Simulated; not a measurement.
**AsNH (doublet): B2PLYP over vertical spin and charge gaps, def2-QZVPP**

How well do these functionals follow the top wave-function level for AsNH (doublet) over vertical spin and charge gaps?

The runs use an electronic-structure code, Gaussian basis; def2-QZVPP, all electrons in the functionals, frozen cores in the correlation of double hybrids and RPA.

Plan: B2PLYP, at charge 0, doublet; charge 0, quartet; charge 1, singlet; charge 1, triplet.

8 further runs of the same task are left out: 1 that didn't finish, 7 set aside as unsound or not needed. Runs told in other sessions of the task aren't counted.

**1. The system**

The geometry is a PBE0/def2-TZVP stationary point (not a proven minimum). No spin-orbit coupling is included. The filled d shell of As may be among the frozen orbitals whatever the setting's name suggests.

3 atoms, charge 0, spin multiplicity 2.

Atoms are counted from 1 here; the program's logs count them from 0.

Bond lengths: N1–As2 1.678 Å, N1–H3 1.020 Å. Angles: As2–N1–H3 118.5°.

No dispersion term is added.

The geometry shown and the zero of energy belong to the point charge 0, doublet. The yardstick, RCCSD(T), and other wave-function levels (R restricted, U unrestricted, valence and pair active spaces) come from earlier runs.

**2. B2PLYP, charge 0, doublet**

The input, in.yaml:

```yaml
crystal:
  periodic: [false, false, false]
  atoms:
    - {symbol: N, position_ang: [0.000000, -0.129230, 1.386266]}
    - {symbol: As, position_ang: [0.000000, 0.014449, -0.285371]}
    - {symbol: H, position_ang: [0.000000, 0.721828, 1.948000]}
basis:
  gaussian: {orbitals: "def2-QZVPP.json"}
magnetization: {spin_polarized: true, initial_magnetization: 1}
hamiltonian: {xc: {name: B2PLYP}}
correlation: {electrons: outside_noble_gas}
```

Launch:

```
> dft run in.yaml --threads 1 --pin off --events-out ev --progress --plain --max-ram 2393MiB
```

Log:

```text
Functional definition: B2PLYP
  name "B2PLYP"
  cite "Grimme, J. Chem. Phys. 124, 034108 (2006) doi:10.1063/1.2148954"
  cite "Becke, Phys. Rev. A 38, 3098 (1988) doi:10.1103/PhysRevA.38.3098"
  cite "Lee, Yang & Parr, Phys. Rev. B 37, 785 (1988) doi:10.1103/PhysRevB.37.785"
  parameter a = 0.53
  parameter c = 0.27
  exchange = (1 - a)*b88_x + a*exact_x
  correlation = (1 - c)*lyp_c + c*(mp2_os + mp2_ss)
1122 factors; integrals over basis functions are off by at most 8.5e-4 eV
mean field evaluation 1: about -62325.5772 eV, gradient 4.1e1 eV
mean field evaluation 2: about -62325.6059 eV, gradient 4.1e1 eV
mean field evaluation 4: about -62332.3760 eV, gradient 7.3e0 eV
mean field evaluation 8: about -62332.6524 eV, gradient 9.8e-1 eV
mean field evaluation 16: about -62332.6651 eV, gradient 1.0e-1 eV
mean field evaluation 32: about -62332.0244 eV, gradient 5.6e0 eV
mean field evaluation 64: about -62332.6582 eV, gradient 2.5e-1 eV
mean field -62332.67016193 eV, -2290.6833778496 hartree, gradient 3.8e-6 eV, S^2 0.811191; 6 other end points of the search recorded, 0 dependent functions left out
15 core orbitals not correlated: weight in the atoms' cores, before any rotation towards them, 0.999 or more for the frozen orbitals, at most 0.001 for the correlated occupied ones
reference -62332.67027491 eV, -2290.6833820015 hartree; 6, 5 occupied and 155, 156 virtual orbitals, 1122 factors
second order -11.77947916 eV of doubles, -0.00000000 eV of singles
Total energy: -62335.85073428 eV, -2290.8002617276 hartree
```

It took 39 s on 1 thread of Arm Neoverse V1, shared host; peak memory 0.53 GiB.

From the report: ⟨S²⟩ of the determinant 0.811 (pure doublet: 0.75).

**3. B2PLYP, charge 0, quartet**

Changes to in.yaml since step 2:

```diff
@@ -8,3 +8,3 @@
   gaussian: {orbitals: "def2-QZVPP.json"}
-magnetization: {spin_polarized: true, initial_magnetization: 1}
+magnetization: {spin_polarized: true, initial_magnetization: 3}
 hamiltonian: {xc: {name: B2PLYP}}
```

Same command.

Log (excerpt; [...] marks lines left out):

```text
Functional definition: B2PLYP
  name "B2PLYP"
  cite "Grimme, J. Chem. Phys. 124, 034108 (2006) doi:10.1063/1.2148954"
  cite "Becke, Phys. Rev. A 38, 3098 (1988) doi:10.1103/PhysRevA.38.3098"
  cite "Lee, Yang & Parr, Phys. Rev. B 37, 785 (1988) doi:10.1103/PhysRevB.37.785"
[...]
1122 factors; integrals over basis functions are off by at most 8.5e-4 eV
[...]
mean field -62330.46497969 eV, -2290.6023388969 hartree, gradient 1.1e-6 eV, S^2 3.765952; 3 other end points of the search recorded, 0 dependent functions left out
15 core orbitals not correlated: weight in the atoms' cores, before any rotation towards them, 0.998 or more for the frozen orbitals, at most 0.001 for the correlated occupied ones
reference -62330.46509535 eV, -2290.6023431473 hartree; 7, 4 occupied and 154, 157 virtual orbitals, 1122 factors
second order -9.07348186 eV of doubles, -0.00000000 eV of singles
Total energy: -62332.91493545 eV, -2290.6923731105 hartree
```

Wall time 39 s (1 thread of Arm Neoverse V1, shared host); peak memory 0.47 GiB.

From the report: ⟨S²⟩ of the determinant 3.766 (pure quartet: 3.75).

From charge 0, doublet: +67.7 kcal/mol.

**4. B2PLYP, charge 1, singlet**

Changes to in.yaml since step 3:

```diff
@@ -8,3 +8,4 @@
   gaussian: {orbitals: "def2-QZVPP.json"}
-magnetization: {spin_polarized: true, initial_magnetization: 3}
+total_charge: 1
+magnetization: {spin_polarized: true, initial_magnetization: 0}
 hamiltonian: {xc: {name: B2PLYP}}
```

Same command.

Log (excerpt; [...] marks lines left out):

```text
Functional definition: B2PLYP
  name "B2PLYP"
  cite "Grimme, J. Chem. Phys. 124, 034108 (2006) doi:10.1063/1.2148954"
  cite "Becke, Phys. Rev. A 38, 3098 (1988) doi:10.1103/PhysRevA.38.3098"
  cite "Lee, Yang & Parr, Phys. Rev. B 37, 785 (1988) doi:10.1103/PhysRevB.37.785"
[...]
1122 factors; integrals over basis functions are off by at most 8.5e-4 eV
[...]
mean field -62324.48323094 eV, -2290.3825136850 hartree, gradient 1.8e-6 eV, S^2 0.135241; 9 other end points of the search recorded, 0 dependent functions left out
15 core orbitals not correlated: weight in the atoms' cores, before any rotation towards them, 0.999 or more for the frozen orbitals, at most 0.001 for the correlated occupied ones
reference -62324.48334755 eV, -2290.3825179704 hartree; 5, 5 occupied and 156, 156 virtual orbitals, 1122 factors
second order -12.02852944 eV of doubles, -0.00000000 eV of singles
Total energy: -62327.73105050 eV, -2290.5018688523 hartree
```

Wall time 64 s (1 thread of Arm Neoverse V1, shared host); peak memory 0.54 GiB.

From the report: ⟨S²⟩ of the determinant 0.135 (pure singlet: 0.00).

From charge 0, doublet: +187.2 kcal/mol.

**5. B2PLYP, charge 1, triplet**

Changes to in.yaml since step 4:

```diff
@@ -9,3 +9,3 @@
 total_charge: 1
-magnetization: {spin_polarized: true, initial_magnetization: 0}
+magnetization: {spin_polarized: true, initial_magnetization: 2}
 hamiltonian: {xc: {name: B2PLYP}}
```

Same command.

Log (excerpt; [...] marks lines left out):

```text
Functional definition: B2PLYP
  name "B2PLYP"
  cite "Grimme, J. Chem. Phys. 124, 034108 (2006) doi:10.1063/1.2148954"
  cite "Becke, Phys. Rev. A 38, 3098 (1988) doi:10.1103/PhysRevA.38.3098"
  cite "Lee, Yang & Parr, Phys. Rev. B 37, 785 (1988) doi:10.1103/PhysRevB.37.785"
[...]
1122 factors; integrals over basis functions are off by at most 8.5e-4 eV
[...]
mean field -62322.53523285 eV, -2290.3109260757 hartree, gradient 2.5e-6 eV, S^2 2.016492; 8 other end points of the search recorded, 0 dependent functions left out
15 core orbitals not correlated: weight in the atoms' cores, before any rotation towards them, 0.999 or more for the frozen orbitals, at most 0.001 for the correlated occupied ones
reference -62322.53534845 eV, -2290.3109303240 hartree; 6, 4 occupied and 155, 157 virtual orbitals, 1122 factors
second order -9.20564602 eV of doubles, -0.00000000 eV of singles
Total energy: -62325.02087288 eV, -2290.4022716619 hartree
```

Run time: 80 s. Hardware: 1 thread of Arm Neoverse V1, shared host; peak memory 0.59 GiB.

From the report: ⟨S²⟩ of the determinant 2.016 (pure triplet: 2.00).

From charge 0, doublet: +249.7 kcal/mol.

**6. The comparison**

No level is safe as a reference over these points; RCCSD(T) serves as a yardstick only. It comes from earlier runs at the same points. Energies in kcal/mol, counted from charge 0, doublet; blanks weren't run or aren't comparable.

```tsv
level	doublet to quartet	ionisation to the singlet cation	ionisation to the triplet cation
RCCSD(T)	68.0	184.7	
B2PLYP	67.7	187.2	249.7
```

Largest miss and mean time a point (RCCSD(T) took 11 min a point; shared hosts):

```tsv
level	largest miss (kcal/mol)	where	time a point
B2PLYP	+2.5	ionisation to the singlet cation	55 s
```

**7. Outcome**

| quantity | value |
| --- | --- |
| doublet to quartet, RCCSD(T) | 68.0 kcal/mol |
| ionisation to the singlet cation, RCCSD(T) | 184.7 kcal/mol |
| largest miss, B2PLYP | +2.5 kcal/mol (ionisation to the singlet cation) |

**Reading.** Misses are known at 2 of 3 points at best, and only functionals with that many are ranked. B2PLYP strays by up to 2.5 kcal/mol, at ionisation to the singlet cation. Functionals and the yardstick converge differently with the basis, so part of each miss in def2-QZVPP is the basis. The yardstick itself may be off where one determinant is a poor start.
